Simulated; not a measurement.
# C2H6O2Zn: single points with varied inputs

How do the results and run time of C2H6O2Zn respond when the settings are drawn wide?

Program: an electronic-structure code, Gaussian basis. Level of theory: the settings change from run to run. These are calculated values, not measurements.

## (1) The relaxed structure

The geometry comes from an earlier relaxation with PBE0-D4 in a triple-zeta def2 set; it is a stationary point, not always the lowest conformer.

11 atoms, charge 0, spin multiplicity 1.

Atoms are counted from 1 here; the program's logs count them from 0.

Bond lengths: C1–O2 1.401 Å, C1–H6 1.096 Å, C1–H7 1.099 Å, C1–H8 1.098 Å, O2–Zn3 1.763 Å, Zn3–O4 1.763 Å, O4–C5 1.401 Å, C5–H9 1.099 Å, C5–H10 1.096 Å, C5–H11 1.098 Å. Angles: O2–C1–H6 108.4°, O2–C1–H7 112.9°, O2–C1–H8 112.8°, H6–C1–H7 107.3°, H6–C1–H8 107.4°, H7–C1–H8 107.7°, C1–O2–Zn3 125.7°, O2–Zn3–O4 173.8°, Zn3–O4–C5 125.7°, O4–C5–H9 112.9°, O4–C5–H10 108.4°, O4–C5–H11 112.8°, H9–C5–H10 107.3°, H9–C5–H11 107.7°, H10–C5–H11 107.4°.

Coordinates:

```csv
atom,x (Å),y (Å),z (Å)
C1,-0.7154,-0.8909,2.4920
O2,0.0394,0.1198,1.8822
Zn3,0.5269,0.1591,0.1880
O4,1.1874,0.2510,-1.4443
C5,0.5594,0.8438,-2.5476
H6,-0.8586,-0.6277,3.5457
H7,-1.7120,-1.0078,2.0451
H8,-0.2185,-1.8700,2.4630
H9,-0.3998,0.3706,-2.7978
H10,1.2147,0.7344,-3.4187
H11,0.3765,1.9177,-2.4074
```

## (2) BLYP/def2-TZVPD

This run has D4 dispersion.

in.yaml reads:

```yaml
crystal:
  periodic: [false, false, false]
  atoms:
    - {symbol: C, position_ang: [-0.715351, -0.890906, 2.491965]}
    - {symbol: O, position_ang: [0.039419, 0.119770, 1.882177]}
    - {symbol: Zn, position_ang: [0.526907, 0.159129, 0.187999]}
    - {symbol: O, position_ang: [1.187398, 0.251048, -1.444347]}
    - {symbol: C, position_ang: [0.559419, 0.843802, -2.547609]}
    - {symbol: H, position_ang: [-0.858618, -0.627703, 3.545692]}
    - {symbol: H, position_ang: [-1.712029, -1.007818, 2.045121]}
    - {symbol: H, position_ang: [-0.218488, -1.870029, 2.462974]}
    - {symbol: H, position_ang: [-0.399849, 0.370590, -2.797839]}
    - {symbol: H, position_ang: [1.214708, 0.734390, -3.418688]}
    - {symbol: H, position_ang: [0.376486, 1.917718, -2.407434]}
basis:
  gaussian: {orbitals: def2-TZVPD}
hamiltonian: {xc: {name: BLYP}, dispersion: d4}
output: {forces: true}
```

The run is started by

```console
dft run in.yaml --threads 4 --pin off --events-out ev --progress --plain --max-ram 10444MiB
```

Output, shortened:

```text
Functional definition: BLYP
  name "BLYP"
  cite "Becke, Phys. Rev. A 38, 3098 (1988) doi:10.1103/PhysRevA.38.3098"
  cite "Lee, Yang & Parr, Phys. Rev. B 37, 785 (1988) doi:10.1103/PhysRevB.37.785"
[...]
1486 factors; their error is unknown
[...]
mean field -54689.02249396 eV, -2009.7845071021 hartree, gradient 2.0e-5 eV, S^2 0.000000; 0 other end points of the search recorded, 0 dependent functions left out
[...]
reference -54689.02290911 eV, -2009.7845223585 hartree; 32, 32 occupied and 227, 227 virtual orbitals, 1486 factors
Total energy: -54689.38716236 eV, -2009.7979084187 hartree
Atom 0 at    -0.715351    -0.890906     2.491965 Å, force    -0.391770    -0.548939     0.278389 eV/Å
Atom 1 at     0.039419     0.119770     1.882177 Å, force     0.381239     0.687995     0.156907 eV/Å
Atom 2 at     0.526907     0.159129     0.187999 Å, force    -0.107227    -0.032074    -0.036842 eV/Å
Atom 3 at     1.187398     0.251048    -1.444347 Å, force     0.678621    -0.368557     0.220755 eV/Å
Atom 4 at     0.559419     0.843802    -2.547609 Å, force    -0.361174     0.321673    -0.547598 eV/Å
Atom 5 at    -0.858618    -0.627703     3.545692 Å, force    -0.013559     0.070174     0.193292 eV/Å
Atom 6 at    -1.712029    -1.007818     2.045121 Å, force    -0.182586    -0.033877    -0.073542 eV/Å
Atom 7 at    -0.218488    -1.870029     2.462974 Å, force     0.076687    -0.184642    -0.000822 eV/Å
Atom 8 at    -0.399849     0.370590    -2.797839 Å, force    -0.176574    -0.074297    -0.054881 eV/Å
Atom 9 at     1.214708     0.734390    -3.418688 Å, force     0.139016    -0.032270    -0.148429 eV/Å
Atom 10 at     0.376486     1.917718    -2.407434 Å, force    -0.042673     0.194814     0.012772 eV/Å
Dipole moment:    -0.244261    -0.073936    -0.087189 e Å
```

Wall time 3.7 s (4 threads of Arm Neoverse V2, shared host).

Largest force 0.803 eV/Å, dipole 1.30 D.

## (3) B97/def2-TZVP

Set apart from the defaults: the search for lower states set to light.

in.yaml: that of step 2 with these lines changed.

```diff
@@ -15,4 +15,5 @@
 basis:
-  gaussian: {orbitals: def2-TZVPD}
-hamiltonian: {xc: {name: BLYP}, dispersion: d4}
+  gaussian: {orbitals: def2-TZVP}
+hamiltonian: {xc: {name: B97}}
+scf: {lower_state_search: light}
 output: {forces: true}
```

Launched as before.

Output, shortened:

```text
Functional definition: B97
  name "B97"
  cite "Becke, J. Chem. Phys. 107, 8554 (1997) doi:10.1063/1.475007"
[...]
      + integral(e_c_pw_opposite_spin*poly(b97_u_opposite, cos0, cos1, cos2))
1448 factors; their error is unknown
[...]
mean field -54683.68088664 eV, -2009.5882066538 hartree, gradient 5.3e-5 eV, S^2 0.000000; 0 other end points of the search recorded, 0 dependent functions left out
[...]
reference -54683.68091988 eV, -2009.5882078753 hartree; 32, 32 occupied and 176, 176 virtual orbitals, 1448 factors
Total energy: -54683.68091988 eV, -2009.5882078753 hartree
Atom 0 at    -0.715351    -0.890906     2.491965 Å, force    -0.131978    -0.169074     0.124435 eV/Å
Atom 1 at     0.039419     0.119770     1.882177 Å, force     0.085639     0.204043     0.138119 eV/Å
Atom 2 at     0.526907     0.159129     0.187999 Å, force    -0.014813    -0.004103    -0.003856 eV/Å
Atom 3 at     1.187398     0.251048    -1.444347 Å, force     0.238064    -0.107121    -0.023173 eV/Å
Atom 4 at     0.559419     0.843802    -2.547609 Å, force    -0.096410     0.100360    -0.206440 eV/Å
Atom 5 at    -0.858618    -0.627703     3.545692 Å, force    -0.010173     0.010756     0.059258 eV/Å
Atom 6 at    -1.712029    -1.007818     2.045121 Å, force    -0.057513    -0.011701    -0.020004 eV/Å
Atom 7 at    -0.218488    -1.870029     2.462974 Å, force     0.021540    -0.058025     0.002073 eV/Å
Atom 8 at    -0.399849     0.370590    -2.797839 Å, force    -0.053992    -0.021751    -0.020149 eV/Å
Atom 9 at     1.214708     0.734390    -3.418688 Å, force     0.033291    -0.003640    -0.050904 eV/Å
Atom 10 at     0.376486     1.917718    -2.407434 Å, force    -0.013656     0.060256     0.000641 eV/Å
Dipole moment:    -0.255632    -0.077385    -0.091254 e Å
```

Wall time 6.5 s (4 threads of Arm Neoverse V2, shared host); peak memory 0.63 GiB.

Largest force 0.262 eV/Å, dipole 1.36 D.

## (4) CAM-B3LYP/aug-cc-pVDZ

This run has charge +1, multiplicity 2, a grid of angular degree 23, a point charge of 1.00 e beside it.

in.yaml: that of step 3 with these lines changed.

```diff
@@ -15,5 +15,5 @@
 basis:
-  gaussian: {orbitals: def2-TZVP}
-hamiltonian: {xc: {name: B97}}
-scf: {lower_state_search: light}
-output: {forces: true}
+  gaussian: {orbitals: aug-cc-pVDZ, final_grid: {core_spheres: 8, valence_spheres: 7, degree: 23}, point_charges: [{charge: 1.00, position_ang: [3.777, 0.363, 0.756]}]}
+total_charge: 1
+magnetization: {spin_polarized: true, initial_magnetization: 1}
+hamiltonian: {xc: {name: CAM-B3LYP}}
```

Same command.

Output, shortened:

```text
Functional definition: CAM-B3LYP
  name "CAM-B3LYP"
  cite "Yanai, Tew & Handy, Chem. Phys. Lett. 393, 51 (2004) doi:10.1016/j.cplett.2004.06.011"
  cite "Iikura, Tsuneda, Yanai & Hirao, J. Chem. Phys. 115, 3540 (2001) doi:10.1063/1.1383587"
  cite "Becke, Phys. Rev. A 38, 3098 (1988) doi:10.1103/PhysRevA.38.3098"
  cite "Lee, Yang & Parr, Phys. Rev. B 37, 785 (1988) doi:10.1103/PhysRevB.37.785"
  cite "Vosko, Wilk & Nusair, Can. J. Phys. 58, 1200 (1980) doi:10.1139/p80-159"
[...]
  # Exact exchange under (alpha + beta erf(omega r))/r, Becke's under what is left of 1/r.
[...]
1872 factors; their error is unknown
744 factors; integrals over basis functions are off by at most 3.9e-5 eV
[...]
mean field -54675.21561697 eV, -2009.2771137315 hartree, gradient 6.4e-6 eV, S^2 0.757992; 6 other end points of the search recorded, 0 dependent functions left out
reference -54675.21578233 eV, -2009.2771198083 hartree; 32, 31 occupied and 173, 174 virtual orbitals, 1872 factors
Total energy: -54675.21578233 eV, -2009.2771198083 hartree
```

Wall time 32 s (4 threads of Arm Neoverse V2, shared host); peak memory 1.6 GiB.

⟨S²⟩ 0.758.

## (5) B97/cc-pVDZ

in.yaml: that of step 4 with these lines changed.

```diff
@@ -15,5 +15,4 @@
 basis:
-  gaussian: {orbitals: aug-cc-pVDZ, final_grid: {core_spheres: 8, valence_spheres: 7, degree: 23}, point_charges: [{charge: 1.00, position_ang: [3.777, 0.363, 0.756]}]}
-total_charge: 1
-magnetization: {spin_polarized: true, initial_magnetization: 1}
-hamiltonian: {xc: {name: CAM-B3LYP}}
+  gaussian: {orbitals: cc-pVDZ}
+hamiltonian: {xc: {name: B97}}
+output: {forces: true}
```

Same command.

Output, shortened:

```text
Functional definition: B97
  name "B97"
  cite "Becke, J. Chem. Phys. 107, 8554 (1997) doi:10.1063/1.475007"
[...]
      + integral(e_c_pw_opposite_spin*poly(b97_u_opposite, cos0, cos1, cos2))
1252 factors; integrals over basis functions are off by at most 1.3e-3 eV
[...]
mean field -54682.46489793 eV, -2009.5435198928 hartree, gradient 5.3e-5 eV, S^2 0.000000; 0 other end points of the search recorded, 0 dependent functions left out
[...]
reference -54682.46493074 eV, -2009.5435210986 hartree; 32, 32 occupied and 97, 97 virtual orbitals, 1252 factors
Total energy: -54682.46493074 eV, -2009.5435210986 hartree
Atom 0 at    -0.715351    -0.890906     2.491965 Å, force     0.015737     0.015908    -0.063838 eV/Å
Atom 1 at     0.039419     0.119770     1.882177 Å, force     0.184455     0.339031     0.110611 eV/Å
Atom 2 at     0.526907     0.159129     0.187999 Å, force    -0.034300    -0.010017    -0.010778 eV/Å
Atom 3 at     1.187398     0.251048    -1.444347 Å, force     0.352251    -0.177769     0.080369 eV/Å
Atom 4 at     0.559419     0.843802    -2.547609 Å, force    -0.020243    -0.016871     0.061663 eV/Å
Atom 5 at    -0.858618    -0.627703     3.545692 Å, force    -0.061441     0.075582     0.379352 eV/Å
Atom 6 at    -1.712029    -1.007818     2.045121 Å, force    -0.380543    -0.063886    -0.134612 eV/Å
Atom 7 at    -0.218488    -1.870029     2.462974 Å, force     0.155972    -0.381843     0.019515 eV/Å
Atom 8 at    -0.399849     0.370590    -2.797839 Å, force    -0.354254    -0.157644    -0.127662 eV/Å
Atom 9 at     1.214708     0.734390    -3.418688 Å, force     0.219887    -0.027840    -0.322715 eV/Å
Atom 10 at     0.376486     1.917718    -2.407434 Å, force    -0.077520     0.405348     0.008094 eV/Å
Dipole moment:    -0.259111    -0.078433    -0.092490 e Å
```

Wall time 5 s (4 threads of Arm Neoverse V2, shared host).

Largest force 0.413 eV/Å, dipole 1.37 D.

## (6) B2GP-PLYP/ANO-RCC-VTZP

Set apart from the defaults: charge +1, multiplicity 2.

in.yaml: that of step 5 with these lines changed.

```diff
@@ -15,4 +15,6 @@
 basis:
-  gaussian: {orbitals: cc-pVDZ}
-hamiltonian: {xc: {name: B97}}
+  gaussian: {orbitals: ANO-RCC-VTZP}
+total_charge: 1
+magnetization: {spin_polarized: true, initial_magnetization: 1}
+hamiltonian: {xc: {name: B2GP-PLYP}}
 output: {forces: true}
```

Launched as before.

Output, shortened:

```text
Functional definition: B2GP-PLYP
  name "B2GP-PLYP"
  cite "Karton, Tarnopolsky, Lamère, Schatz & Martin, J. Phys. Chem. A 112, 12868 (2008) doi:10.1021/jp801805p"
  cite "Becke, Phys. Rev. A 38, 3098 (1988) doi:10.1103/PhysRevA.38.3098"
  cite "Lee, Yang & Parr, Phys. Rev. B 37, 785 (1988) doi:10.1103/PhysRevB.37.785"
[...]
1579 factors; integrals over basis functions are off by at most 1.3e-3 eV
[...]
mean field -55100.66929365 eV, -2024.9122479666 hartree, gradient 4.3e-6 eV, S^2 0.758781; 2 other end points of the search recorded, 0 dependent functions left out
9 core orbitals not correlated: weight in the atoms' cores, before any rotation towards them, 1.000 or more for the frozen orbitals, at most 0.000 for the correlated occupied ones
reference -55100.66945485 eV, -2024.9122538905 hartree; 23, 22 occupied and 231, 232 virtual orbitals, 1579 factors
[...]
Atom 1 at     0.039419     0.119770     1.882177 Å, force     0.782960     0.693639    -1.615375 eV/Å
Atom 2 at     0.526907     0.159129     0.187999 Å, force    -0.920538    -0.233491     3.204704 eV/Å
Atom 3 at     1.187398     0.251048    -1.444347 Å, force    -0.158661     0.599596    -2.146825 eV/Å
Atom 4 at     0.559419     0.843802    -2.547609 Å, force     1.318838    -0.159804    -1.324064 eV/Å
Atom 5 at    -0.858618    -0.627703     3.545692 Å, force     0.145742     0.096160    -0.328223 eV/Å
Atom 6 at    -1.712029    -1.007818     2.045121 Å, force     0.294137     0.134511     0.095537 eV/Å
Atom 7 at    -0.218488    -1.870029     2.462974 Å, force    -0.043304     0.335597    -0.014243 eV/Å
Atom 8 at    -0.399849     0.370590    -2.797839 Å, force    -0.164602    -0.066109     0.570769 eV/Å
Atom 9 at     1.214708     0.734390    -3.418688 Å, force    -0.147961    -0.067899     0.358171 eV/Å
Atom 10 at     0.376486     1.917718    -2.407434 Å, force    -0.212578    -0.096274     0.573878 eV/Å
Dipole moment:    -0.014201     0.198865    -1.396308 e Å
```

Wall time 91 s (4 threads of Arm Neoverse V2, shared host); peak memory 1.6 GiB.

Largest force 3.342 eV/Å, ⟨S²⟩ 0.759.

[end of part 1 of 2]
